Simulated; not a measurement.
# BeSiH (quartet): one geometry, many settings at distance Si1–H3 = 1.187 Å

Aim: run BeSiH (quartet) at one geometry under a spread of methods and options, and see what each costs and gives.

The runs use an electronic-structure code, Gaussian basis; the settings change from run to run.

17 further runs of the same task are left out: 13 that didn't finish, 4 set aside as unsound or not needed. Runs told in other sessions of the task aren't counted.

**1. What is computed**

The geometry derives from a PBE0/def2-TZVP stationary point (not a proven minimum). One bond is set to the value named and the two fragments are kept rigid.

3 atoms, charge 0, spin multiplicity 4.

Atoms are counted from 1 here; the program's logs count them from 0.

Bond lengths: Si1–Be2 2.079 Å, Si1–H3 1.187 Å. Angles: Be2–Si1–H3 180.0°.

**2. NEVPT4(SD)(5,4)/cc-pVDZ**

in.yaml

```yaml
crystal:
  periodic: [false, false, false]
  atoms:
    - {symbol: Si, position_ang: [0.000000, 0.000000, 0.297400]}
    - {symbol: Be, position_ang: [0.000000, 0.000000, -1.781800]}
    - {symbol: H, position_ang: [0.000000, 0.000000, 1.484400]}
basis:
  gaussian: {orbitals: cc-pVDZ}
magnetization: {spin_polarized: false, initial_magnetization: 3}
correlation: {method: fic_nevpt4_sd, electrons: valence, active_space: {window: {electrons: 5, orbitals: 4}}}
```

On the command line:

```bash
dft run in.yaml --threads 1 --pin off --events-out ev --progress --plain --max-ram 2393MiB
```

The log of the run:

```text
Functional definition: HF
  name "HF"
  cite "Fock, Z. Phys. 61, 126 (1930) doi:10.1007/BF01340294"
  parent pbe
  exchange = exact_x
  correlation = 0
359 factors; integrals over basis functions are off by at most 1.0e-3 eV
mean field evaluation 1: about -8270.7061 eV, gradient 7.9e0 eV
mean field evaluation 2: about -8270.7635 eV, gradient 8.1e0 eV
mean field evaluation 4: about -8271.8843 eV, gradient 1.1e0 eV
mean field evaluation 8: about -8271.9237 eV, gradient 6.8e-2 eV
mean field evaluation 16: about -8271.9238 eV, gradient 2.6e-6 eV
mean field -8271.92381770 eV, -303.9875933891 hartree, gradient 2.6e-6 eV, S^2 3.750000; 0 other end points of the search recorded, 0 dependent functions left out
reference -8271.92381770 eV, -303.9875933891 hartree; 11, 8 occupied and 26, 29 virtual orbitals, 359 factors
state -8271.92381770 eV, -303.9875933891 hartree
state -8271.92381770 eV, -303.9875933891 hartree; corrected -8275.06518191 eV, -304.1030363946 hartree
WARN: 1 active orbitals are nearly empty or full. The corrections depend on them more than the energy does, and are more stable in an active space without them
Total energy: -8275.06518191 eV, -304.1030363946 hartree
```

Run time: 1.1 s. Hardware: 1 thread of Arm Neoverse V1, shared host.

From the report: 2 determinants; active occupations 2.00, 1.00, 1.00, 1.00. The report marks this result as in doubt.

**3. MP2 on UHF/6-31G***

in.yaml

```yaml
crystal:
  periodic: [false, false, false]
  atoms:
    - {symbol: Si, position_ang: [0.000000, 0.000000, 0.297400]}
    - {symbol: Be, position_ang: [0.000000, 0.000000, -1.781800]}
    - {symbol: H, position_ang: [0.000000, 0.000000, 1.484400]}
basis:
  gaussian: {orbitals: "6-31G*"}
magnetization: {spin_polarized: true, initial_magnetization: 3}
correlation: {method: mp2, electrons: valence}
```

Same command.

The log of the run:

```text
Functional definition: HF
  name "HF"
  cite "Fock, Z. Phys. 61, 126 (1930) doi:10.1007/BF01340294"
  parent pbe
  exchange = exact_x
  correlation = 0
338 factors; integrals over basis functions are off by at most 7.0e-4 eV
mean field evaluation 1: about -8269.9942 eV, gradient 7.7e0 eV
mean field evaluation 2: about -8270.0566 eV, gradient 7.8e0 eV
mean field evaluation 4: about -8271.4617 eV, gradient 1.6e0 eV
mean field evaluation 8: about -8271.5460 eV, gradient 1.7e-1 eV
mean field -8271.54688137 eV, -303.9737412345 hartree, gradient 6.6e-6 eV, S^2 3.788549; 0 other end points of the search recorded, 0 dependent functions left out
5 core orbitals not correlated, not the lowest: weight in the atoms' cores, before any rotation towards them, 1.000 or more for the frozen orbitals, at most 0.000 for the correlated occupied ones
reference -8271.54688137 eV, -303.9737412345 hartree; 6, 3 occupied and 25, 28 virtual orbitals, 338 factors
second order -1.99159067 eV of doubles, -0.00000000 eV of singles
Total energy: -8273.53847204 eV, -304.0469308418 hartree
```

Run time: 0.21 s. Hardware: 1 thread of Arm Neoverse V1, shared host.

From the report: ⟨S²⟩ of the determinant 3.789 (pure quartet: 3.75).

**4. NEVPT4(SD)(5,5)/6-31G**

in.yaml

```yaml
crystal:
  periodic: [false, false, false]
  atoms:
    - {symbol: Si, position_ang: [0.000000, 0.000000, 0.297400]}
    - {symbol: Be, position_ang: [0.000000, 0.000000, -1.781800]}
    - {symbol: H, position_ang: [0.000000, 0.000000, 1.484400]}
basis:
  gaussian: {orbitals: 6-31G}
magnetization: {spin_polarized: false, initial_magnetization: 3}
correlation: {method: fic_nevpt4_sd, electrons: all, active_space: {window: {electrons: 5, orbitals: 5}, states: [{multiplicity: 4, weights: [0.5, 1, 0.5]}], root: 0}}
accuracy: high
```

The command is unchanged.

The log of the run:

```text
Functional definition: HF
  name "HF"
  cite "Fock, Z. Phys. 61, 126 (1930) doi:10.1007/BF01340294"
  parent pbe
  exchange = exact_x
  correlation = 0
503 factors; integrals over basis functions are off by at most 3.2e-9 eV
mean field evaluation 1: about -8269.7864 eV, gradient 7.5e0 eV
mean field evaluation 2: about -8269.7934 eV, gradient 7.5e0 eV
mean field evaluation 4: about -8270.8730 eV, gradient 1.0e0 eV
mean field evaluation 8: about -8270.8996 eV, gradient 2.3e-3 eV
mean field -8270.89963736 eV, -303.9499554558 hartree, gradient 6.2e-8 eV, S^2 3.750000; 0 other end points of the search recorded, 0 dependent functions left out
reference -8270.89963736 eV, -303.9499554558 hartree; 11, 8 occupied and 13, 16 virtual orbitals, 503 factors
state -8270.78366205 eV, -303.9456934419 hartree
state -8267.73042515 eV, -303.8334890552 hartree
state -8267.11454483 eV, -303.8108558709 hartree
state -8270.78366205 eV, -303.9456934419 hartree; corrected -8272.62256593 eV, -304.0132719131 hartree
state -8267.73042515 eV, -303.8334890552 hartree; corrected -8269.30851248 eV, -303.8914826950 hartree
state -8267.11454483 eV, -303.8108558709 hartree; corrected -8268.53926735 eV, -303.8632134580 hartree
Total energy: -8272.62256593 eV, -304.0132719131 hartree
```

It took 1.1 s on 1 thread of Arm Neoverse V1, shared host.

From the report: 8 determinants; active occupations (of the averaged states) 1.91, 1.05, 0.76, 0.71, 0.58.

**5. BCCD(T)/6-31G**

in.yaml

```yaml
crystal:
  periodic: [false, false, false]
  atoms:
    - {symbol: Si, position_ang: [0.000000, 0.000000, 0.297400]}
    - {symbol: Be, position_ang: [0.000000, 0.000000, -1.781800]}
    - {symbol: H, position_ang: [0.000000, 0.000000, 1.484400]}
basis:
  gaussian: {orbitals: 6-31G, fitting: {mean_field: def2-universal-jkfit}}
magnetization: {spin_polarized: false, initial_magnetization: 3}
hamiltonian: {xc: {name: PBE}, pseudopotentials: {relativity: scalar}}
correlation: {method: bccd_t, electrons: valence}
scf: {lower_state_search: full}
output: {forces: true}
```

Same command.

The log of the run:

```text
Functional definition: PBE
  name "PBE"
  cite "Perdew, Burke & Ernzerhof, Phys. Rev. Lett. 77, 3865 (1996) doi:10.1103/PhysRevLett.77.3865"
  parent pbe
  parameter kappa = 0.804
  parameter beta = 0.06672455060314922
  exchange = pbe_x(kappa = kappa, mu = beta*pi^2/3)
  correlation = pbe_c(beta = beta)
197 factors; integrals over basis functions are off by at most 3.2e-2 eV
mean field evaluation 1: about -8297.9319 eV, gradient 1.0e1 eV
mean field evaluation 2: about -8297.9315 eV, gradient 1.0e1 eV
mean field evaluation 4: about -8298.5110 eV, gradient 3.1e0 eV
mean field evaluation 8: about -8298.5991 eV, gradient 1.2e-2 eV
mean field evaluation 16: about -8281.3276 eV, gradient 3.0e1 eV
mean field evaluation 32: about -8298.5991 eV, gradient 2.6e-6 eV
mean field evaluation 64: about -8298.5991 eV, gradient 2.9e-6 eV
mean field -8298.59914908 eV, -304.9678937360 hartree, gradient 6.9e-7 eV, S^2 3.750000; 5 other end points of the search recorded, 0 dependent functions left out
mean field evaluation 96: about -8284.6167 eV, gradient 6.8e0 eV
5 core orbitals not correlated, not the lowest: weight in the atoms' cores, before any rotation towards them, 1.000 or more for the frozen orbitals, at most 0.000 for the correlated occupied ones
reference -8285.54098417 eV, -304.4880150269 hartree; 6, 3 occupied and 13, 16 virtual orbitals, 197 factors
second order -1.20825836 eV of doubles, -0.19984206 eV of singles
cycle   1  -1.70508022 eV  change   -3.0e-1 eV  update   5.5e-2
cycle   2  -1.82501684 eV  change   -1.2e-1 eV  update   2.2e-2
cycle   3  -1.84276614 eV  change   -1.8e-2 eV  update   8.5e-3
cycle   4  -1.84502988 eV  change   -2.3e-3 eV  update   4.1e-3
cycle   5  -1.84639201 eV  change   -1.4e-3 eV  update   1.7e-3
cycle   6  -1.84648883 eV  change   -9.7e-5 eV  update   4.8e-4
cycle   7  -1.84640063 eV  change    8.8e-5 eV  update   2.1e-4
cycle   8  -1.84640582 eV  change   -5.2e-6 eV  update   5.8e-5
cycle   9  -1.84638215 eV  change    2.4e-5 eV  update   1.6e-5
cycle  10  -1.84638564 eV  change   -3.5e-6 eV  update   6.1e-6
cycle  11  -1.84638734 eV  change   -1.7e-6 eV  update   2.5e-6
cycle  12  -1.84638853 eV  change   -1.2e-6 eV  update   8.9e-7
perturbative correction -0.04002667 eV, -0.0014709530 hartree
the calculation of the forces begins
Total energy: -8287.42739937 eV, -304.5573395068 hartree
Relativity: scalar
Atom 0 at     0.000000     0.000000     0.297400 Å, force     0.000000     0.000000   -10.981946 eV/Å
Atom 1 at     0.000000     0.000000    -1.781800 Å, force     0.000000    -0.000000    -0.455345 eV/Å
Atom 2 at     0.000000     0.000000     1.484400 Å, force    -0.000000     0.000000    11.437291 eV/Å
Dipole moment:    -0.000000    -0.000000     0.169349 e Å
```

Wall time 2.4 s (1 thread of Arm Neoverse V1, shared host).

From the report: correlation -1.8864 eV; largest double amplitude 0.05.

**6. CASSCF(7,5)/def2-mTZVP**

in.yaml

```yaml
crystal:
  periodic: [false, false, false]
  atoms:
    - {symbol: Si, position_ang: [0.000000, 0.000000, 0.297400]}
    - {symbol: Be, position_ang: [0.000000, 0.000000, -1.781800]}
    - {symbol: H, position_ang: [0.000000, 0.000000, 1.484400]}
basis:
  gaussian: {orbitals: def2-mTZVP}
magnetization: {spin_polarized: false, initial_magnetization: 3}
correlation: {active_space: {window: {electrons: 7, orbitals: 5}}}
```

Same command.

The log of the run:

```text
Functional definition: HF
  name "HF"
  cite "Fock, Z. Phys. 61, 126 (1930) doi:10.1007/BF01340294"
  parent pbe
  exchange = exact_x
  correlation = 0
364 factors; integrals over basis functions are off by at most 5.4e-4 eV
mean field evaluation 1: about -8270.6362 eV, gradient 8.3e0 eV
mean field evaluation 2: about -8270.6401 eV, gradient 8.3e0 eV
mean field evaluation 4: about -8271.7960 eV, gradient 1.1e0 eV
mean field evaluation 8: about -8271.8362 eV, gradient 2.2e-4 eV
mean field -8271.83617987 eV, -303.9843727583 hartree, gradient 2.2e-6 eV, S^2 3.750000; 0 other end points of the search recorded, 0 dependent functions left out
reference -8271.83617987 eV, -303.9843727583 hartree; 11, 8 occupied and 25, 28 virtual orbitals, 364 factors
state -8271.83677266 eV, -303.9843945431 hartree
Total energy: -8271.83677266 eV, -303.9843945431 hartree
```

It took 1.2 s on 1 thread of Arm Neoverse V1, shared host.

From the report: 10 determinants; active occupations 2.00, 2.00, 1.00, 1.00, 1.00.

**7. CCSDT(Q) on ROHF/6-31G**

in.yaml, as its differences from that of step 6:

```diff
@@ -7,4 +7,5 @@
 basis:
-  gaussian: {orbitals: def2-mTZVP}
+  gaussian: {orbitals: 6-31G}
 magnetization: {spin_polarized: false, initial_magnetization: 3}
-correlation: {active_space: {window: {electrons: 7, orbitals: 5}}}
+correlation: {method: ccsdt_q, electrons: all}
+accuracy: high
```

Launched as before.

The log of the run:

```text
Functional definition: HF
  name "HF"
  cite "Fock, Z. Phys. 61, 126 (1930) doi:10.1007/BF01340294"
  parent pbe
  exchange = exact_x
  correlation = 0
503 factors; integrals over basis functions are off by at most 3.2e-9 eV
mean field evaluation 1: about -8269.7864 eV, gradient 7.5e0 eV
mean field evaluation 2: about -8269.7934 eV, gradient 7.5e0 eV
mean field evaluation 4: about -8270.8730 eV, gradient 1.0e0 eV
mean field evaluation 8: about -8270.8996 eV, gradient 2.3e-3 eV
mean field evaluation 16: about -8270.8917 eV, gradient 2.3e-1 eV
mean field evaluation 32: about -8267.3647 eV, gradient 1.1e-1 eV
mean field evaluation 64: about -8267.1316 eV, gradient 3.8e-3 eV
mean field -8270.89963736 eV, -303.9499554558 hartree, gradient 6.2e-8 eV, S^2 3.750000; 0 other end points of the search recorded, 0 dependent functions left out
reference -8270.89963736 eV, -303.9499554558 hartree; 11, 8 occupied and 13, 16 virtual orbitals, 503 factors
second order -1.19547800 eV of doubles, -0.07088060 eV of singles
cycle   1  -1.56088716 eV  change   -2.9e-1 eV  update   6.2e-2
cycle   2  -1.76147225 eV  change   -2.0e-1 eV  update   3.0e-2
cycle   3  -1.79207752 eV  change   -3.1e-2 eV  update   1.3e-2
cycle   4  -1.80069008 eV  change   -8.6e-3 eV  update   6.3e-3
cycle   5  -1.80130837 eV  change   -6.2e-4 eV  update   2.3e-3
cycle   6  -1.80097987 eV  change    3.3e-4 eV  update   1.0e-3
cycle   7  -1.80102415 eV  change   -4.4e-5 eV  update   4.2e-4
cycle   8  -1.80122442 eV  change   -2.0e-4 eV  update   1.5e-4
cycle   9  -1.80121929 eV  change    5.1e-6 eV  update   7.0e-5
cycle  10  -1.80119732 eV  change    2.2e-5 eV  update   2.6e-5
cycle  11  -1.80120651 eV  change   -9.2e-6 eV  update   1.1e-5
cycle  12  -1.80120788 eV  change   -1.4e-6 eV  update   5.0e-6
cycle  13  -1.80121208 eV  change   -4.2e-6 eV  update   1.8e-6
cycle  14  -1.80121197 eV  change    1.1e-7 eV  update   6.8e-7
cycle  15  -1.80121153 eV  change    4.4e-7 eV  update   3.3e-7
cycle  16  -1.80121144 eV  change    9.2e-8 eV  update   1.3e-7
cycle  17  -1.80121145 eV  change   -1.4e-8 eV  update   5.4e-8
cycle  18  -1.80121147 eV  change   -2.1e-8 eV  update   2.8e-8
cycle  19  -1.80121149 eV  change   -2.0e-8 eV  update   1.4e-8
cycle  20  -1.80121149 eV  change    2.2e-9 eV  update   1.3e-8
cycle  21  -1.80121149 eV  change   -5.9e-9 eV  update   6.3e-9
cycle  22  -1.80121150 eV  change   -3.3e-9 eV  update   3.1e-9
cycle  23  -1.80121150 eV  change   -1.4e-9 eV  update   1.4e-9
perturbative correction -0.00013876 eV, -0.0000050994 hartree
Total energy: -8272.70098762 eV, -304.0161538569 hartree
```

Run time: 18 s. Hardware: 1 thread of Arm Neoverse V1, shared host; peak memory 0.51 GiB.

From the report: correlation -1.8014 eV; T1 0.018; largest double amplitude 0.06.

**8. The runs in one table**

 † marks a result that the program doubts.

```
                                            level  correlated  functions  energy (eV)    time
                        NEVPT4(SD)(5,4)/cc-pVDZ †     valence         37   -8275.0652   1.1 s
                                MP2 on UHF/6-31G*     valence         36   -8273.5385  0.21 s
NEVPT4(SD)(5,5)/6-31G (lowest root of an average)         all         24   -8272.6226   1.1 s
  BCCD(T)/6-31G (on PBE orbitals, relativity set)     valence         24   -8287.4274   2.4 s
                           CASSCF(7,5)/def2-mTZVP                     36   -8271.8368   1.2 s
                           CCSDT(Q) on ROHF/6-31G         all         24   -8272.7010    18 s
```

**9. Outcome**

| quantity | value |
| --- | --- |
| runs | 6 |
| quickest | MP2 on UHF/6-31G*, 0.21 s |
| slowest | CCSDT(Q) on ROHF/6-31G, 18 s |

**Reading.** Total energies in different bases, with other cores or another treatment of relativity can't be set against each other. CCSDT(Q) on ROHF/6-31G took 83 times as long as MP2 on UHF/6-31G*; the jobs differ in more than the method.
